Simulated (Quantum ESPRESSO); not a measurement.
# HfTaNO3 (Pmm2) in Quantum ESPRESSO: equation of state

How stiff is HfTaNO3 in PBE, and what volume does it want? The cell is scaled to several volumes.

All numbers are computed with Quantum ESPRESSO 7.5; they aren't measurements. Logs are shortened: lines on timing, memory, paths and dates and some standing lists are left out, and cuts for length are marked.

### Step 1. The structure

The structure is orthorhombic, space group Pmm2 (No. 25). Conventional cell: a = 3.523 Å, b = 3.590 Å, c = 5.294 Å, α = 90.00°, β = 90.00°, γ = 90.00°. Around Ta (site symmetry mm2) lie 2 N at 2.00 Å and 2 O at 2.02 Å. Hf (site symmetry mm2) is surrounded by 4 O at 2.03 to 2.06 Å. O (site symmetry mm2) has 2 Hf at 2.03 Å as nearest neighbours. O (site symmetry mm2) is surrounded by 2 Hf at 2.06 Å. O (site symmetry mm2) is surrounded by 2 Ta at 2.02 Å. N (site symmetry mm2) has 2 Ta at 2.00 Å as nearest neighbours.

The cell comes from a database or a generator and needn't be the stable form of this composition.

### Step 2. Single point, PBE, 10.49 Å³/atom

Input file pw.in:

```
&CONTROL
  calculation = 'scf'
  prefix = 'pwscf'
  outdir = './tmp'
  pseudo_dir = './pseudo'
  tstress = .true.
  disk_io = 'nowf'
/
&SYSTEM
  ibrav = 0
  nat = 6
  ntyp = 4
  ecutwfc = 60
  ecutrho = 480
  nbnd = 33
  occupations = 'smearing'
  smearing = 'fd'
  degauss = 0.00367493
/
&ELECTRONS
  conv_thr = 1.2d-09
  electron_maxstep = 120
  mixing_beta = 0.5
/
ATOMIC_SPECIES
Ta   180.9479 Ta_pbe_v1.uspp.F.UPF
Hf   178.4900 Hf-sp.oncvpsp.upf
O     15.9990 O.pbe-n-kjpaw_psl.0.1.UPF
N     14.0070 N.pbe-n-radius_5.UPF
CELL_PARAMETERS angstrom
   3.4515275727    0.0000000000    0.0000000000
   0.0000000000    3.5163115204    0.0000000000
   0.0000000000    0.0000000000    5.1861747357
ATOMIC_POSITIONS crystal
Ta     0.5000000000    0.5000000000    0.7606720000
Hf     0.0000000000    0.0000000000    0.2380670000
O      0.0000000000    0.5000000000    0.0592110000
O      0.5000000000    0.0000000000    0.4383620000
O      0.0000000000    0.5000000000    0.5746100000
N      0.5000000000    0.0000000000    0.9290780000
K_POINTS automatic
8 8 5 0 0 0
```

Potentials or basis: SSSP 1.3 efficiency PBE.

Run with:

```console
$ OMP_NUM_THREADS=1 mpirun -n 2 pw.x -nk 2 -in pw.in > pw.out
```

pw.out:

```text
This program is part of the open-source Quantum ESPRESSO suite
     for quantum simulation of materials; please cite
         "P. Giannozzi et al., J. Phys.:Condens. Matter 21 395502 (2009);
         "P. Giannozzi et al., J. Phys.:Condens. Matter 29 465901 (2017);
         "P. Giannozzi et al., J. Chem. Phys. 152 154105 (2020);
     in publications or presentations arising from this work. More details at

     file O.pbe-n-kjpaw_psl.0.1.UPF: wavefunction(s)  2P renormalized
     Message from routine setup:
     using ibrav=0 with symmetry is DISCOURAGED, use correct ibrav instead

     K-points division:     npool     =       2
     Subspace diagonalization in iterative solution of the eigenvalue problem:
     a serial algorithm will be used

     G-vector sticks info
     --------------------
     sticks:   dense  smooth     PW     G-vecs:    dense   smooth      PW
     Sum        1659     825    241                75471    26601    4327

     Using Slab Decomposition

     bravais-lattice index     =            0
     lattice parameter (alat)  =       6.5224  a.u.
     unit-cell volume          =     424.7589 (a.u.)^3
     number of atoms/cell      =            6
     number of atomic types    =            4
     number of electrons       =        48.00
     number of Kohn-Sham states=           33
     kinetic-energy cutoff     =      60.0000  Ry
     charge density cutoff     =     480.0000  Ry
     scf convergence threshold =      1.2E-09
     mixing beta               =       0.5000
     number of iterations used =            8  plain     mixing
     Exchange-correlation= PBE
                           (   1   4   3   4   0   0   0)

     celldm(1)=   6.522442  celldm(2)=   0.000000  celldm(3)=   0.000000
     celldm(4)=   0.000000  celldm(5)=   0.000000  celldm(6)=   0.000000

     crystal axes: (cart. coord. in units of alat)
               a(1) = (   1.000000   0.000000   0.000000 )
               a(2) = (   0.000000   1.018770   0.000000 )
               a(3) = (   0.000000   0.000000   1.502574 )

     reciprocal axes: (cart. coord. in units 2 pi/alat)
               b(1) = (  1.000000  0.000000  0.000000 )
               b(2) = (  0.000000  0.981576  0.000000 )
               b(3) = (  0.000000  0.000000  0.665525 )

     PseudoPot. # 1 for Ta read from file:
     Ta_pbe_v1.uspp.F.UPF
     Pseudo is Ultrasoft + core correction, Zval = 13.0
     Generated by new atomic code, or converted to UPF format
     Using radial grid of  921 points,  7 beta functions with:
                l(1) =   0
                l(2) =   0
                l(3) =   1
                l(4) =   1
                l(5) =   2
                l(6) =   2
                l(7) =   3
     Q(r) pseudized with  6 coefficients,  rinner =    1.300   1.300   1.300
                                                       1.300   1.300   1.300
                                                       1.300

     PseudoPot. # 2 for Hf read from file:
     Hf-sp.oncvpsp.upf
     Pseudo is Norm-conserving + core correction, Zval = 12.0
     Generated using ONCVPSP code by D. R. Hamann
     Using radial grid of 1656 points,  8 beta functions with:
                l(1) =   0
                l(2) =   0
                l(3) =   1
                l(4) =   1
                l(5) =   2
                l(6) =   2
                l(7) =   3
                l(8) =   3

     PseudoPot. # 3 for O  read from file:
     O.pbe-n-kjpaw_psl.0.1.UPF
     Pseudo is Projector augmented-wave + core cor, Zval =  6.0
     Generated using "atomic" code by A. Dal Corso  v.5.0.99 svn rev. 10869
     Shape of augmentation charge: BESSEL
     Using radial grid of 1095 points,  4 beta functions with:
                l(1) =   0
                l(2) =   0
                l(3) =   1
                l(4) =   1
     Q(r) pseudized with 0 coefficients

     PseudoPot. # 4 for N  read from file:
     N.pbe-n-radius_5.UPF
     Pseudo is Ultrasoft + core correction, Zval =  5.0
     Generated using "atomic" code by A. Dal Corso  v.5.1
     Using radial grid of 1085 points,  4 beta functions with:
                l(1) =   0
                l(2) =   0
                l(3) =   1
                l(4) =   1
     Q(r) pseudized with 0 coefficients

     atomic species   valence    mass     pseudopotential
     Ta               13.00   180.94790     Ta( 1.00)
     Hf               12.00   178.49000     Hf( 1.00)
     O                 6.00    15.99900     O ( 1.00)
     N                 5.00    14.00700     N ( 1.00)

      4 Sym. Ops. (no inversion) found

   Cartesian axes

     site n.     atom                  positions (alat units)
         1        Ta     tau(   1) = (   0.5000000   0.5093848   1.1429658  )
         2        Hf     tau(   2) = (   0.0000000   0.0000000   0.3577132  )
         3        O      tau(   3) = (   0.0000000   0.5093848   0.0889689  )
         4        O      tau(   4) = (   0.5000000   0.0000000   0.6586712  )
         5        O      tau(   5) = (   0.0000000   0.5093848   0.8633939  )
         6        N      tau(   6) = (   0.5000000   0.0000000   1.3960082  )

     number of k points=    75  Fermi-Dirac smearing, width (Ry)=  0.0037
                       cart. coord. in units 2pi/alat
        k(    1) = (   0.0000000   0.0000000   0.0000000), wk =   0.0062500
        k(    2) = (   0.0000000   0.0000000   0.1331049), wk =   0.0125000
        k(    3) = (   0.0000000   0.0000000   0.2662099), wk =   0.0125000
        k(    4) = (   0.0000000   0.1226970   0.0000000), wk =   0.0125000
        k(    5) = (   0.0000000   0.1226970   0.1331049), wk =   0.0250000
        k(    6) = (   0.0000000   0.1226970   0.2662099), wk =   0.0250000
[... 67 lines left out ...]
        k(   74) = (  -0.5000000  -0.4907881   0.1331049), wk =   0.0125000
        k(   75) = (  -0.5000000  -0.4907881   0.2662099), wk =   0.0125000

     Dense  grid:    75471 G-vectors     FFT dimensions: (  45,  48,  72)

     Smooth grid:    26601 G-vectors     FFT dimensions: (  36,  36,  50)

     Initial potential from superposition of free atoms

     starting charge      47.9970, renormalised to      48.0000

     negative rho (up, down):  9.413E-02 0.000E+00
     Starting wfcs are   39 randomized atomic wfcs
     Checking if some PAW data can be deallocated...

     Self-consistent Calculation

     iteration #  1     ecut=    60.00 Ry     beta= 0.50
     Davidson diagonalization with overlap
     ethr =  1.00E-02,  avg # of iterations =  2.1

     negative rho (up, down):  9.632E-02 0.000E+00

     total energy              =    -399.66263701 Ry
     estimated scf accuracy    <       2.45588590 Ry

     iteration #  2     ecut=    60.00 Ry     beta= 0.50
     Davidson diagonalization with overlap
     ethr =  5.12E-03,  avg # of iterations =  2.4

     negative rho (up, down):  9.758E-02 0.000E+00

     total energy              =    -400.25236881 Ry
     estimated scf accuracy    <       1.39507026 Ry

     iteration #  3     ecut=    60.00 Ry     beta= 0.50
     Davidson diagonalization with overlap
     ethr =  2.91E-03,  avg # of iterations =  2.0

     negative rho (up, down):  9.787E-02 0.000E+00

     total energy              =    -400.56755780 Ry
     estimated scf accuracy    <       0.11683638 Ry

     iteration #  4     ecut=    60.00 Ry     beta= 0.50
     Davidson diagonalization with overlap
     ethr =  2.43E-04,  avg # of iterations =  2.2
[... 64 lines left out ...]
     negative rho (up, down):  9.934E-02 0.000E+00

     total energy              =    -400.57922121 Ry
     estimated scf accuracy    <       0.00000003 Ry

     iteration # 12     ecut=    60.00 Ry     beta= 0.50
     Davidson diagonalization with overlap
     ethr =  5.76E-11,  avg # of iterations =  2.0

     negative rho (up, down):  9.934E-02 0.000E+00

     total energy              =    -400.57922121 Ry
     estimated scf accuracy    <          1.4E-09 Ry

     iteration # 13     ecut=    60.00 Ry     beta= 0.50
     Davidson diagonalization with overlap
     ethr =  2.92E-12,  avg # of iterations =  3.2

     negative rho (up, down):  9.934E-02 0.000E+00

     End of self-consistent calculation

          k = 0.0000 0.0000 0.0000 (  3329 PWs)   bands (ev):

   -54.4313 -47.2406 -21.0761 -20.9622 -20.7219 -16.1436 -16.0222 -15.8696
    -5.7482  -3.9895  -3.6912   0.7980   6.9027   7.4751   7.8687   7.8950
     9.7953   9.9835  10.6702  11.0427  11.8461  12.3793  12.9878  13.7785
    16.0574  16.9523  18.5793  18.9519  19.3742  20.9218  21.0738  21.5178
    23.4545

          k = 0.0000 0.0000 0.1331 (  3332 PWs)   bands (ev):

   -54.4313 -47.2406 -21.0752 -20.9621 -20.7218 -16.1495 -16.0225 -15.8698
    -5.6060  -4.1889  -3.6406   0.6976   7.1971   7.5663   8.0085   8.3187
     9.4824   9.5061  10.5302  11.0716  12.0459  12.3915  12.4492  13.8414
    16.0993  17.0651  18.4968  18.8975  19.8689  21.0782  21.5231  21.5525
    23.1808

          k = 0.0000 0.0000 0.2662 (  3322 PWs)   bands (ev):

   -54.4313 -47.2406 -21.0737 -20.9619 -20.7216 -16.1591 -16.0229 -15.8702
    -5.2437  -4.6171  -3.5823   0.5398   7.7708   8.0007   8.3280   8.9132
     8.9631   9.3392   9.5156  11.0630  11.4327  12.2277  12.6330  13.9480
    16.1726  17.3499  18.3592  18.8300  20.8789  21.1084  21.6660  22.1551
    22.7047

          k = 0.0000 0.1227 0.0000 (  3315 PWs)   bands (ev):

   -54.4308 -47.2396 -21.0729 -20.9606 -20.7482 -16.1527 -16.0683 -15.8671
    -5.6249  -3.9628  -3.7209   0.8767   6.7873   7.5620   7.6557   8.6074
     9.5891   9.9575  10.5608  11.0319  11.8891  12.2165  13.0714  13.1749
    16.6721  17.1375  18.6455  18.7754  19.5733  20.9157  21.0651  21.2325
    22.9350
[... 523 lines left out ...]
   -54.4230 -47.2257 -21.2118 -21.0140 -20.8590 -16.3535 -16.2586 -16.0083
    -4.2732  -3.9028  -3.4635   1.3116   6.6649   6.8595   8.7317   9.2357
     9.6109   9.6807  10.8672  11.0444  11.6212  12.2160  12.6420  13.1999
    16.8767  18.0815  18.3333  18.4190  19.2215  19.6154  20.1001  20.9195
    21.9552

          k =-0.5000 0.3681 0.1331 (  3348 PWs)   bands (ev):

   -54.4230 -47.2257 -21.2113 -21.0144 -20.8585 -16.3553 -16.2596 -16.0086
    -4.2582  -3.9156  -3.4632   1.3157   6.8589   7.0572   8.8333   8.9189
     9.3802   9.7801  10.8665  10.8956  11.3791  12.1507  12.7920  13.1266
    16.8724  18.2017  18.3367  18.4848  19.3604  19.5540  20.0881  20.9366
    22.0317

          k =-0.5000 0.3681 0.2662 (  3358 PWs)   bands (ev):

   -54.4230 -47.2257 -21.2106 -21.0149 -20.8578 -16.3581 -16.2611 -16.0091
    -4.2312  -3.9390  -3.4628   1.3222   7.3986   7.5709   8.1876   8.5041
     9.4682  10.0019  10.3544  10.8386  11.2348  11.9721  12.9350  13.0461
    16.8695  18.2981  18.3443  18.7224  19.4397  19.5779  20.0549  20.9612
    22.1552

          k =-0.5000-0.4908 0.0000 (  3344 PWs)   bands (ev):

   -54.4225 -47.2247 -21.2101 -21.0110 -20.8845 -16.4063 -16.2543 -16.0010
    -4.2944  -3.7760  -3.4526   1.4624   6.4082   6.6110   9.1256   9.2056
     9.5532  10.1002  10.9745  11.2188  11.5801  12.0423  12.3497  13.1268
    16.8149  18.2958  18.3227  18.5891  18.9023  19.5502  19.6399  21.0378
    21.7402

          k =-0.5000-0.4908 0.1331 (  3360 PWs)   bands (ev):

   -54.4225 -47.2247 -21.2095 -21.0113 -20.8840 -16.4084 -16.2559 -16.0016
    -4.2683  -3.7991  -3.4485   1.4611   6.6203   6.8295   8.8799   9.2339
     9.2891  10.2073  10.7908  10.9766  11.2674  12.2612  12.6894  12.9243
    16.8211  18.3292  18.4879  18.5757  19.0334  19.4959  19.6789  21.1047
    21.7492

          k =-0.5000-0.4908 0.2662 (  3352 PWs)   bands (ev):

   -54.4225 -47.2247 -21.2084 -21.0117 -20.8831 -16.4117 -16.2584 -16.0027
    -4.2194  -3.8431  -3.4419   1.4589   7.2117   7.4152   8.0864   8.4530
     9.7365  10.4065  10.4159  10.6469  11.0499  12.4825  12.5692  12.9828
    16.8253  18.3758  18.5558  18.7918  19.2541  19.3792  19.7336  21.2122
    21.7618

     the Fermi energy is    15.0182 ev

!    total energy              =    -400.57922121 Ry
     estimated scf accuracy    <          1.3E-10 Ry
     smearing contrib. (-TS)   =      -0.00000000 Ry
     internal energy E=F+TS    =    -400.57922121 Ry

     The total energy is F=E-TS. E is the sum of the following terms:
     one-electron contribution =     -50.37969623 Ry
     hartree contribution      =      54.88321752 Ry
     xc contribution           =     -99.06345037 Ry
     ewald contribution        =    -277.48776423 Ry
     one-center paw contrib.   =     -28.53152790 Ry

     convergence has been achieved in  13 iterations

     Computing stress (Cartesian axis) and pressure

     negative rho (up, down):  9.934E-02 0.000E+00
          total   stress  (Ry/bohr**3)                   (kbar)     P=      173.76
   0.00124539   0.00000000   0.00000000          183.20        0.00        0.00
   0.00000000   0.00126230   0.00000000            0.00      185.69        0.00
   0.00000000   0.00000000   0.00103595            0.00        0.00      152.39

=------------------------------------------------------------------------------=
   JOB DONE.
=------------------------------------------------------------------------------=
```

Wall time 57 s (2 MPI ranks of Intel Xeon 6975P-C (Granite Rapids), shared host); peak memory 0.78 GiB.

Results:

```yaml
Free_energy: -5450.1580 eV
Pressure: 17.4 GPa
Band_gap_on_the_k_mesh: 2.05 eV, indirect (least direct gap 2.19 eV)
```

Caveat: spin-orbit coupling is left out, which moves the levels of the heavy elements; an odd mesh through Γ misses points on the zone boundary, where band edges often lie.

### Step 3. Single point, PBE, 10.71 Å³/atom

Edit pw.in of step 2 so:

```diff
@@ -30,5 +30,5 @@
 CELL_PARAMETERS angstrom
-   3.4515275727    0.0000000000    0.0000000000
-   0.0000000000    3.5163115204    0.0000000000
-   0.0000000000    0.0000000000    5.1861747357
+   3.4758349057    0.0000000000    0.0000000000
+   0.0000000000    3.5410750935    0.0000000000
+   0.0000000000    0.0000000000    5.2226982963
 ATOMIC_POSITIONS crystal
```

Potentials or basis: SSSP 1.3 efficiency PBE.

Run with:

```console
$ OMP_NUM_THREADS=1 mpirun -n 2 pw.x -nk 2 -in pw.in > pw.out
```

Wall time 59 s (2 MPI ranks of Intel Xeon 6975P-C (Granite Rapids), shared host); peak memory 0.78 GiB.

It converged, with:

| Property | Result |
| --- | --- |
| Free energy | -5450.2781 eV |
| Pressure | 10.7 GPa |
| Band gap on the k mesh | 2.00 eV, indirect (least direct gap 2.14 eV) |

Caveat: spin-orbit coupling is left out, which moves the levels of the heavy elements; an odd mesh through Γ misses points on the zone boundary, where band edges often lie.

(Part 1 of 2 ends here.)
